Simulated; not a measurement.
**SiCl4: one molecule under many settings**

Aim: run SiCl4 under a spread of inputs, and see what each costs and gives.

Program: an electronic-structure code, Gaussian basis. Level of theory: the settings change from run to run. These are calculated values, not measurements.

**1. The molecule**

The geometry comes from an earlier relaxation with PBE-D4/def2-SVP; it is a stationary point.

5 atoms, charge 0, spin multiplicity 1.

Atoms are counted from 1 here; the program's logs count them from 0.

Bond lengths: Si1–Cl2 2.052 Å, Si1–Cl3 2.052 Å, Si1–Cl4 2.052 Å, Si1–Cl5 2.052 Å. Angles: Cl2–Si1–Cl3 109.5°, Cl2–Si1–Cl4 109.4°, Cl2–Si1–Cl5 109.5°, Cl3–Si1–Cl4 109.5°, Cl3–Si1–Cl5 109.5°, Cl4–Si1–Cl5 109.4°.

**2. wPBEh/def2-SVPD**

Set apart from the defaults: atoms shaken by 0.15 Å, finite nuclei, a point charge of 1.00 e beside it.

in.yaml reads:

```yaml
crystal:
  periodic: [false, false, false]
  atoms:
    - {symbol: Si, position_ang: [0.182390, 0.102046, -0.179875]}
    - {symbol: Cl, position_ang: [-0.064074, -0.157823, 2.204244]}
    - {symbol: Cl, position_ang: [2.229357, -0.029872, -0.816679]}
    - {symbol: Cl, position_ang: [-1.048632, 1.504059, -0.739389]}
    - {symbol: Cl, position_ang: [-0.895037, -1.797272, -0.872990]}
basis:
  gaussian: {orbitals: def2-SVPD, nuclear_model: gaussian, point_charges: [{charge: 1.00, position_ang: [4.766, -0.306, 0.540]}]}
hamiltonian: {xc: {name: wPBEh}}
scf: {omitted_lower_state_checks: [starts]}
```

Launch:

```sh
$ dft run in.yaml --threads 2 --pin off --events-out ev --progress --plain --max-ram 4352MiB
```

Standard output:

```text
Functional definition: wPBEh
  name "wPBEh"
  cite "Heyd, Scuseria & Ernzerhof, J. Chem. Phys. 118, 8207 (2003) doi:10.1063/1.1564060"
  cite "Krukau, Vydrov, Izmaylov & Scuseria, J. Chem. Phys. 125, 224106 (2006) doi:10.1063/1.2404663"
  cite "Heyd & Scuseria, J. Chem. Phys. 120, 7274 (2004) doi:10.1063/1.1668634"
  cite "Ernzerhof & Perdew, J. Chem. Phys. 109, 3313 (1998) doi:10.1063/1.476928"
  cite "Perdew, Burke & Ernzerhof, Phys. Rev. Lett. 77, 3865 (1996) doi:10.1103/PhysRevLett.77.3865"
  parent pbe
  parameter a = 0.25
  parameter omega = 0.11/bohr
  exchange = wpbe_x - a*pbe_x_sr(omega) + a*exact_x_sr(omega)
  correlation = pbe_c
these checks for a lower state are left out or cut short: starts
1210 factors; integrals over basis functions are off by at most 5.8e-4 eV
106 factors; integrals over basis functions are off by at most 1.5e-6 eV
mean field evaluation 1: about -57935.8149 eV, gradient 2.5e1 eV
mean field evaluation 2: about -57931.9720 eV, gradient 4.5e1 eV
mean field evaluation 4: about -57937.6875 eV, gradient 1.3e0 eV
mean field evaluation 8: about -57937.7125 eV, gradient 4.0e-2 eV
mean field -57937.71251360 eV, -2129.1716632827 hartree, gradient 6.1e-5 eV, S^2 0.000000; 0 other end points of the search recorded, 0 dependent functions left out
reference -57937.71256640 eV, -2129.1716652233 hartree; 41, 41 occupied and 91, 91 virtual orbitals, 1210 factors
Total energy: -57937.71256640 eV, -2129.1716652233 hartree
Checks for a lower state left out: starts
```

Run time: 3.5 s. Hardware: 2 threads of Arm Neoverse V1, shared host.

**3. RPA/cc-pVTZ-DK**

This run has the search for lower states set to light.

in.yaml reads:

```yaml
crystal:
  periodic: [false, false, false]
  atoms:
    - {symbol: Si, position_ang: [0.000691, -0.000447, -0.000119]}
    - {symbol: Cl, position_ang: [0.009906, -0.017511, 2.051691]}
    - {symbol: Cl, position_ang: [1.931630, 0.010971, -0.694257]}
    - {symbol: Cl, position_ang: [-0.974655, 1.678331, -0.663807]}
    - {symbol: Cl, position_ang: [-0.967572, -1.671353, -0.693498]}
basis:
  gaussian: {orbitals: cc-pVTZ-DK}
hamiltonian: {xc: {name: HF}}
correlation: {method: rpa}
scf: {lower_state_search: light}
```

Launched as before.

Standard output:

```text
Functional definition: HF
  name "HF"
  cite "Fock, Z. Phys. 61, 126 (1930) doi:10.1007/BF01340294"
  parent pbe
  exchange = exact_x
  correlation = 0
1024 factors; integrals over basis functions are off by at most 8.6e-4 eV
mean field evaluation 1: about -58052.4815 eV, gradient 2.4e1 eV
mean field evaluation 2: about -58052.9367 eV, gradient 2.6e1 eV
mean field evaluation 4: about -58054.8492 eV, gradient 2.1e0 eV
mean field evaluation 8: about -58054.9032 eV, gradient 7.5e-2 eV
mean field evaluation 16: about -58054.9032 eV, gradient 1.2e-6 eV
mean field -58054.90323589 eV, -2133.4783428922 hartree, gradient 1.2e-6 eV, S^2 0.000000; 0 other end points of the search recorded, 0 dependent functions left out
25 core orbitals not correlated: weight in the atoms' cores, before any rotation towards them, 1.000 or more for the frozen orbitals, at most 0.000 for the correlated occupied ones
reference -58054.90323589 eV, -2133.4783428922 hartree; 16, 16 occupied and 129, 129 virtual orbitals, 1024 factors
Total energy: -58082.02234654 eV, -2134.4749518266 hartree
Relativity: scalar
```

It took 3.5 s on 2 threads of Arm Neoverse V1, shared host.

**4. CAM-B3LYP/6-31++G****

Set apart from the defaults: density fitting with def2-universal-jkfit, a point charge of 1.00 e beside it, D3(BJ) with three-body dispersion, relativity set to scalar.

in.yaml, as its differences from that of step 3:

```diff
@@ -9,5 +9,5 @@
 basis:
-  gaussian: {orbitals: cc-pVTZ-DK}
-hamiltonian: {xc: {name: HF}}
-correlation: {method: rpa}
-scf: {lower_state_search: light}
+  gaussian: {orbitals: "6-31++G**", fitting: {mean_field: def2-universal-jkfit}, point_charges: [{charge: 1.00, position_ang: [4.591, 0.381, -0.536]}]}
+hamiltonian: {xc: {name: CAM-B3LYP}, dispersion: d3bjatm, pseudopotentials: {relativity: scalar}}
+scf: {omitted_lower_state_checks: [starts]}
+output: {forces: true}
```

Launched as before.

Standard output:

```text
Functional definition: CAM-B3LYP
  name "CAM-B3LYP"
  cite "Yanai, Tew & Handy, Chem. Phys. Lett. 393, 51 (2004) doi:10.1016/j.cplett.2004.06.011"
  cite "Iikura, Tsuneda, Yanai & Hirao, J. Chem. Phys. 115, 3540 (2001) doi:10.1063/1.1383587"
  cite "Becke, Phys. Rev. A 38, 3098 (1988) doi:10.1103/PhysRevA.38.3098"
  cite "Lee, Yang & Parr, Phys. Rev. B 37, 785 (1988) doi:10.1103/PhysRevB.37.785"
  cite "Vosko, Wilk & Nusair, Can. J. Phys. 58, 1200 (1980) doi:10.1139/p80-159"
  parameter alpha = 0.19
  parameter beta = 0.46
  parameter omega = 0.33/bohr
  parameter ac = 0.81
  # Exact exchange under (alpha + beta erf(omega r))/r, Becke's under what is left of 1/r.
  exchange = (1 - alpha - beta)*b88_x + beta*b88_x_sr(omega) + alpha*exact_x + beta*exact_x_lr(omega)
  correlation = (1 - ac)*vwn5_c + ac*lyp_c
these checks for a lower state are left out or cut short: starts
640 factors; integrals over basis functions are off by at most 8.1e-2 eV
640 factors; integrals over basis functions are off by at most 2.3e-5 eV
mean field evaluation 1: about -58122.2856 eV, gradient 2.2e1 eV
mean field evaluation 2: about -58122.5140 eV, gradient 2.1e1 eV
mean field evaluation 4: about -58123.6586 eV, gradient 5.4e-1 eV
mean field evaluation 8: about -58123.6584 eV, gradient 4.4e-3 eV
mean field -58123.65836607 eV, -2136.0050473225 hartree, gradient 3.5e-5 eV, S^2 0.000000; 0 other end points of the search recorded, 0 dependent functions left out
the calculation of the forces begins
reference -58123.65852153 eV, -2136.0050530355 hartree; 41, 41 occupied and 74, 74 virtual orbitals, 640 factors
Total energy: -58123.88875758 eV, -2136.0135140541 hartree
Relativity: scalar
Atom 0 at     0.000691    -0.000447    -0.000119 Å, force    -2.153600    -0.025045     0.713120 eV/Å
Atom 1 at     0.009906    -0.017511     2.051691 Å, force     0.238719     0.011411    -0.719214 eV/Å
Atom 2 at     1.931630     0.010971    -0.694257 Å, force     1.153061     0.028385    -0.330095 eV/Å
Atom 3 at    -0.974655     1.678331    -0.663807 Å, force     0.597344    -0.594887     0.153177 eV/Å
Atom 4 at    -0.967572    -1.671353    -0.693498 Å, force     0.628327     0.632007     0.169249 eV/Å
Dipole moment:    -0.655741    -0.045507     0.105981 e Å
Checks for a lower state left out: starts
```

Wall time 3.6 s (2 threads of Arm Neoverse V1, shared host).

Largest force 2.269 eV/Å, dipole 3.20 D.

**5. wB97X/STO-3G**

Set apart from the defaults: the search for lower states set to off.

in.yaml reads:

```yaml
crystal:
  periodic: [false, false, false]
  atoms:
    - {symbol: Si, position_ang: [0.000691, -0.000447, -0.000119]}
    - {symbol: Cl, position_ang: [0.009906, -0.017511, 2.051691]}
    - {symbol: Cl, position_ang: [1.931630, 0.010971, -0.694257]}
    - {symbol: Cl, position_ang: [-0.974655, 1.678331, -0.663807]}
    - {symbol: Cl, position_ang: [-0.967572, -1.671353, -0.693498]}
basis:
  gaussian: {orbitals: STO-3G}
hamiltonian: {xc: {name: wB97X}}
scf: {lower_state_search: off}
output: {forces: true}
```

Launched as before.

Standard output:

```text
Functional definition: wB97X
  name "wB97X"
  cite "Chai & Head-Gordon, J. Chem. Phys. 128, 084106 (2008) doi:10.1063/1.2834918"
  cite "Becke, J. Chem. Phys. 107, 8554 (1997) doi:10.1063/1.475007"
  parameter omega = 0.3/bohr
  parameter cx = 0.157706
  parameter cx1 = 0.726479
  parameter cx2 = 1.04760
  parameter cx3 = -5.70635
  parameter cx4 = 13.2794
  parameter css1 = -4.33879
  parameter css2 = 18.2308
  parameter css3 = -31.7430
  parameter css4 = 17.2901
  parameter cos1 = 2.37031
  parameter cos2 = -11.3995
  parameter cos3 = 6.58405
  parameter cos4 = -3.78132
  # The coefficients of nought are those of the uniform gas.
  exchange = spin_sum(e_x_unif_sr(omega)*poly(b97_u_x, 1 - cx, cx1, cx2, cx3, cx4)) + cx*exact_x_sr(omega)
      + exact_x_lr(omega)
  correlation = spin_sum(e_c_pw_same_spin*poly(b97_u_same, 1, css1, css2, css3, css4))
      + integral(e_c_pw_opposite_spin*poly(b97_u_opposite, 1, cos1, cos2, cos3, cos4))
these checks for a lower state are left out or cut short: stability, starts, cluster_reference, orbital_swaps, neighbouring_geometries, increment
489 factors; integrals over basis functions are off by at most 9.0e-6 eV
165 factors; integrals over basis functions are off by at most 4.4e-7 eV
mean field evaluation 1: about -57331.4666 eV, gradient 3.5e1 eV
mean field evaluation 2: about -57336.1134 eV, gradient 1.8e1 eV
mean field evaluation 4: about -57337.2330 eV, gradient 1.1e-1 eV
mean field evaluation 8: about -57337.2307 eV, gradient 8.1e-4 eV
mean field -57337.23074747 eV, -2107.1043653987 hartree, gradient 7.4e-6 eV, S^2 0.000000; 0 other end points of the search recorded, 0 dependent functions left out
the calculation of the forces begins
reference -57337.23073302 eV, -2107.1043648675 hartree; 41, 41 occupied and 4, 4 virtual orbitals, 489 factors
Total energy: -57337.23073302 eV, -2107.1043648675 hartree
Atom 0 at     0.000691    -0.000447    -0.000119 Å, force    -0.003998     0.002956     0.001162 eV/Å
Atom 1 at     0.009906    -0.017511     2.051691 Å, force     0.006631    -0.007438     0.611104 eV/Å
Atom 2 at     1.931630     0.010971    -0.694257 Å, force     0.571807     0.000905    -0.204711 eV/Å
Atom 3 at    -0.974655     1.678331    -0.663807 Å, force    -0.290057     0.503119    -0.200512 eV/Å
Atom 4 at    -0.967572    -1.671353    -0.693498 Å, force    -0.284383    -0.499542    -0.207043 eV/Å
Dipole moment:     0.001440    -0.000931    -0.000256 e Å
Checks for a lower state left out: stability, starts, cluster_reference, orbital_swaps, neighbouring_geometries, increment
```

Wall time 1.6 s (2 threads of Arm Neoverse V1, shared host).

Largest force 0.614 eV/Å, dipole 0.01 D.

**6. r2SCAN0/aug-cc-pVDZ**

Set apart from the defaults: D3(BJ) dispersion.

in.yaml, as its differences from that of step 5:

```diff
@@ -9,5 +9,3 @@
 basis:
-  gaussian: {orbitals: STO-3G}
-hamiltonian: {xc: {name: wB97X}}
-scf: {lower_state_search: off}
-output: {forces: true}
+  gaussian: {orbitals: aug-cc-pVDZ}
+hamiltonian: {xc: {name: r2SCAN0}, dispersion: d3bj}
```

The command is unchanged.

Standard output:

```text
Warning: the engine holds no damping parameters fitted to this dispersion correction and functional, so the run takes those fitted to r2scan0 beside the three-body term, which d3bj leaves out (hamiltonian.dispersion, under Limitations)
Functional definition: r2SCAN0
  name "r2SCAN0"
  cite "Bursch, Neugebauer, Ehlert & Grimme, J. Chem. Phys. 156, 134105 (2022) doi:10.1063/5.0086040"
  cite "Furness, Kaplan, Ning, Perdew & Sun, J. Phys. Chem. Lett. 11, 8208 (2020) doi:10.1021/acs.jpclett.0c02405"
  cite "Furness, Kaplan, Ning, Perdew & Sun, J. Phys. Chem. Lett. 11, 9248 (2020) doi:10.1021/acs.jpclett.0c03077"
  parent r2scan
  parameter a = 0.25
  parameter k0 = 0.174
  parameter k1 = 0.065
  parameter a1 = 4.9479
  exchange = (1 - a)*r2scan_x(k0 = k0, k1 = k1, a1 = a1) + a*exact_x
  correlation = r2scan_c
1344 factors; integrals over basis functions are off by at most 4.0e-4 eV
mean field evaluation 1: about -57969.4163 eV, gradient 1.6e1 eV
mean field evaluation 2: about -57969.5903 eV, gradient 1.3e1 eV
mean field evaluation 4: about -57970.0350 eV, gradient 2.6e-1 eV
mean field evaluation 8: about -57970.1388 eV, gradient 8.9e-3 eV
mean field -57970.13880258 eV, -2130.3633074233 hartree, gradient 5.4e-5 eV, S^2 0.000000; 0 other end points of the search recorded, 0 dependent functions left out
reference -57970.13882273 eV, -2130.3633081640 hartree; 41, 41 occupied and 94, 94 virtual orbitals, 1344 factors
Total energy: -57970.21967319 eV, -2130.3662793636 hartree
```

Run time: 8.5 s. Hardware: 2 threads of Arm Neoverse V1, shared host.

**7. PBE0-DH/def2-SVPD**

This run has atoms shaken by 0.08 Å, the search for lower states set to off.

in.yaml reads:

```yaml
crystal:
  periodic: [false, false, false]
  atoms:
    - {symbol: Si, position_ang: [-0.143547, 0.055140, -0.060188]}
    - {symbol: Cl, position_ang: [0.088034, -0.117498, 2.187250]}
    - {symbol: Cl, position_ang: [1.968429, -0.080325, -0.813418]}
    - {symbol: Cl, position_ang: [-0.982228, 1.537270, -0.681372]}
    - {symbol: Cl, position_ang: [-0.944990, -1.895557, -0.799256]}
basis:
  gaussian: {orbitals: def2-SVPD}
hamiltonian: {xc: {name: PBE0-DH}}
scf: {lower_state_search: off}
output: {forces: true}
```

Launched as before.

Standard output:

```text
Functional definition: PBE0-DH
  name "PBE0-DH"
  cite "Brémond & Adamo, J. Chem. Phys. 135, 024106 (2011) doi:10.1063/1.3604569"
  cite "Perdew, Burke & Ernzerhof, Phys. Rev. Lett. 77, 3865 (1996) doi:10.1103/PhysRevLett.77.3865"
  parameter a = 1/2
  parameter c = 1/8
  exchange = (1 - a)*pbe_x + a*exact_x
  correlation = (1 - c)*pbe_c + c*(mp2_os + mp2_ss)
these checks for a lower state are left out or cut short: starts, cluster_reference, orbital_swaps, neighbouring_geometries, increment
1210 factors; integrals over basis functions are off by at most 5.1e-4 eV
mean field evaluation 1: about -57927.1858 eV, gradient 2.4e1 eV
mean field evaluation 2: about -57927.2067 eV, gradient 2.4e1 eV
mean field evaluation 4: about -57928.9776 eV, gradient 1.7e0 eV
mean field evaluation 8: about -57928.9877 eV, gradient 4.3e-2 eV
mean field evaluation 16: about -57928.9877 eV, gradient 4.2e-6 eV
mean field -57928.98768492 eV, -2128.8510317427 hartree, gradient 1.9e-6 eV, S^2 0.000000; 0 other end points of the search recorded, 0 dependent functions left out
25 core orbitals not correlated: weight in the atoms' cores, before any rotation towards them, 1.000 or more for the frozen orbitals, at most 0.000 for the correlated occupied ones
reference -57928.98771133 eV, -2128.8510327131 hartree; 16, 16 occupied and 91, 91 virtual orbitals, 1210 factors
second order -22.95119039 eV of doubles, -0.00000000 eV of singles
the calculation of the forces begins
Total energy: -57931.85661012 eV, -2128.9564627993 hartree
Atom 0 at    -0.143547     0.055140    -0.060188 Å, force     5.561112    -8.590695     3.188119 eV/Å
Atom 1 at     0.088034    -0.117498     2.187250 Å, force    -0.511866     0.347093    -2.928278 eV/Å
Atom 2 at     1.968429    -0.080325    -0.813418 Å, force    -2.456733     0.346392     0.899991 eV/Å
Atom 3 at    -0.982228     1.537270    -0.681372 Å, force    -3.262133     5.444691    -2.132840 eV/Å
Atom 4 at    -0.944990    -1.895557    -0.799256 Å, force     0.669620     2.452518     0.973008 eV/Å
Dipole moment:    -0.342536     0.452391    -0.151229 e Å
Checks for a lower state left out: starts, cluster_reference, orbital_swaps, neighbouring_geometries, increment
```

Wall time 11 s (2 threads of Arm Neoverse V1, shared host).

Largest force 10.719 eV/Å, dipole 2.82 D.

**8. BHLYP/aug-cc-pVDZ**

Options: D3(BJ) with three-body dispersion.

in.yaml reads:

```yaml
crystal:
  periodic: [false, false, false]
  atoms:
    - {symbol: Si, position_ang: [0.000691, -0.000447, -0.000119]}
    - {symbol: Cl, position_ang: [0.009906, -0.017511, 2.051691]}
    - {symbol: Cl, position_ang: [1.931630, 0.010971, -0.694257]}
    - {symbol: Cl, position_ang: [-0.974655, 1.678331, -0.663807]}
    - {symbol: Cl, position_ang: [-0.967572, -1.671353, -0.693498]}
basis:
  gaussian: {orbitals: aug-cc-pVDZ}
hamiltonian: {xc: {name: BHLYP}, dispersion: d3bjatm}
scf: {omitted_lower_state_checks: [starts]}
output: {forces: true}
```

Same command.

Standard output:

```text
Functional definition: BHLYP
  name "BHLYP"
  cite "Becke, J. Chem. Phys. 98, 1372 (1993) doi:10.1063/1.464304"
  cite "Becke, Phys. Rev. A 38, 3098 (1988) doi:10.1103/PhysRevA.38.3098"
  cite "Lee, Yang & Parr, Phys. Rev. B 37, 785 (1988) doi:10.1103/PhysRevB.37.785"
  parameter a = 0.5
  exchange = (1 - a)*b88_x + a*exact_x
  correlation = lyp_c
these checks for a lower state are left out or cut short: starts
1344 factors; integrals over basis functions are off by at most 4.0e-4 eV
mean field evaluation 1: about -57973.3194 eV, gradient 1.9e1 eV
mean field evaluation 2: about -57973.5430 eV, gradient 1.7e1 eV
mean field evaluation 4: about -57974.2478 eV, gradient 4.1e-1 eV
mean field evaluation 8: about -57974.4727 eV, gradient 2.0e-2 eV
mean field -57974.47269578 eV, -2130.5225750608 hartree, gradient 1.7e-5 eV, S^2 0.000000; 0 other end points of the search recorded, 0 dependent functions left out
the calculation of the forces begins
reference -57974.47289784 eV, -2130.5225824866 hartree; 41, 41 occupied and 94, 94 virtual orbitals, 1344 factors
Total energy: -57974.87474026 eV, -2130.5373499232 hartree
Atom 0 at     0.000691    -0.000447    -0.000119 Å, force    -0.004792     0.003342     0.001147 eV/Å
Atom 1 at     0.009906    -0.017511     2.051691 Å, force     0.002870    -0.000751    -0.176787 eV/Å
Atom 2 at     1.931630     0.010971    -0.694257 Å, force    -0.169799    -0.003337     0.061835 eV/Å
Atom 3 at    -0.974655     1.678331    -0.663807 Å, force     0.084411    -0.141630     0.054479 eV/Å
Atom 4 at    -0.967572    -1.671353    -0.693498 Å, force     0.087310     0.142376     0.059326 eV/Å
Dipole moment:     0.000847    -0.000558    -0.000164 e Å
Checks for a lower state left out: starts
```

Run time: 6 s. Hardware: 2 threads of Arm Neoverse V1, shared host.

Largest force 0.181 eV/Å, dipole 0.00 D.

**9. r2SCAN/def2-TZVP**

This run has D4 dispersion.

in.yaml, as its differences from that of step 8:

```diff
@@ -9,5 +9,4 @@
 basis:
-  gaussian: {orbitals: aug-cc-pVDZ}
-hamiltonian: {xc: {name: BHLYP}, dispersion: d3bjatm}
+  gaussian: {orbitals: def2-TZVP}
+hamiltonian: {xc: {name: r2SCAN}, dispersion: d4}
 scf: {omitted_lower_state_checks: [starts]}
-output: {forces: true}
```

Same command.

Standard output:

```text
Functional definition: r2SCAN
  name "r2SCAN"
  cite "Furness, Kaplan, Ning, Perdew & Sun, J. Phys. Chem. Lett. 11, 8208 (2020) doi:10.1021/acs.jpclett.0c02405"
  cite "Furness, Kaplan, Ning, Perdew & Sun, J. Phys. Chem. Lett. 11, 9248 (2020) doi:10.1021/acs.jpclett.0c03077"
  parent r2scan
  parameter k0 = 0.174
  parameter k1 = 0.065
  parameter a1 = 4.9479
  exchange = r2scan_x(k0 = k0, k1 = k1, a1 = a1)
  correlation = r2scan_c
these checks for a lower state are left out or cut short: starts
1276 factors; their error is unknown
mean field evaluation 1: about -57971.2637 eV, gradient 1.9e1 eV
mean field evaluation 2: about -57971.4778 eV, gradient 1.7e1 eV
mean field evaluation 4: about -57971.9739 eV, gradient 1.4e0 eV
mean field evaluation 8: about -57971.9626 eV, gradient 6.3e-3 eV
mean field -57971.96260410 eV, -2130.4303308930 hartree, gradient 5.2e-5 eV, S^2 0.000000; 0 other end points of the search recorded, 0 dependent functions left out
reference -57971.96261310 eV, -2130.4303312237 hartree; 41, 41 occupied and 144, 144 virtual orbitals, 1276 factors
Total energy: -57972.02094603 eV, -2130.4324749193 hartree
Checks for a lower state left out: starts
```

Wall time 6 s (2 threads of Arm Neoverse V1, shared host).

**10. RPA/6-31++G****

in.yaml, as its differences from that of step 9:

```diff
@@ -9,4 +9,5 @@
 basis:
-  gaussian: {orbitals: def2-TZVP}
-hamiltonian: {xc: {name: r2SCAN}, dispersion: d4}
+  gaussian: {orbitals: "6-31++G**"}
+hamiltonian: {xc: {name: PBE0}}
+correlation: {method: rpa}
 scf: {omitted_lower_state_checks: [starts]}
```

The command is unchanged.

Standard output:

```text
Functional definition: PBE0
  name "PBE0"
  cite "Adamo & Barone, J. Chem. Phys. 110, 6158 (1999) doi:10.1063/1.478522"
  cite "Perdew, Burke & Ernzerhof, Phys. Rev. Lett. 77, 3865 (1996) doi:10.1103/PhysRevLett.77.3865"
  parent pbe
  parameter a = 0.25
  parameter kappa = 0.804
  parameter beta = 0.06672455060314922
  exchange = (1 - a)*pbe_x(kappa = kappa, mu = beta*pi^2/3) + a*exact_x
  correlation = pbe_c(beta = beta)
these checks for a lower state are left out or cut short: starts
961 factors; integrals over basis functions are off by at most 1.1e-3 eV
mean field evaluation 1: about -57950.8735 eV, gradient 1.7e1 eV
mean field evaluation 2: about -57950.9412 eV, gradient 1.7e1 eV
mean field evaluation 4: about -57951.6927 eV, gradient 3.1e0 eV
mean field evaluation 8: about -57951.7192 eV, gradient 2.5e-3 eV
mean field evaluation 16: about -57951.7192 eV, gradient 9.2e-7 eV
mean field -57951.71916994 eV, -2129.6863984093 hartree, gradient 9.2e-7 eV, S^2 0.000000; 0 other end points of the search recorded, 0 dependent functions left out
25 core orbitals not correlated: weight in the atoms' cores, before any rotation towards them, 1.000 or more for the frozen orbitals, at most 0.000 for the correlated occupied ones
reference -57879.26667890 eV, -2127.0238184735 hartree; 16, 16 occupied and 74, 74 virtual orbitals, 961 factors
Total energy: -57902.99533913 eV, -2127.8958306531 hartree
Checks for a lower state left out: starts
```

Run time: 4.2 s. Hardware: 2 threads of Arm Neoverse V1, shared host.

(Continued in part 2 of 2.)
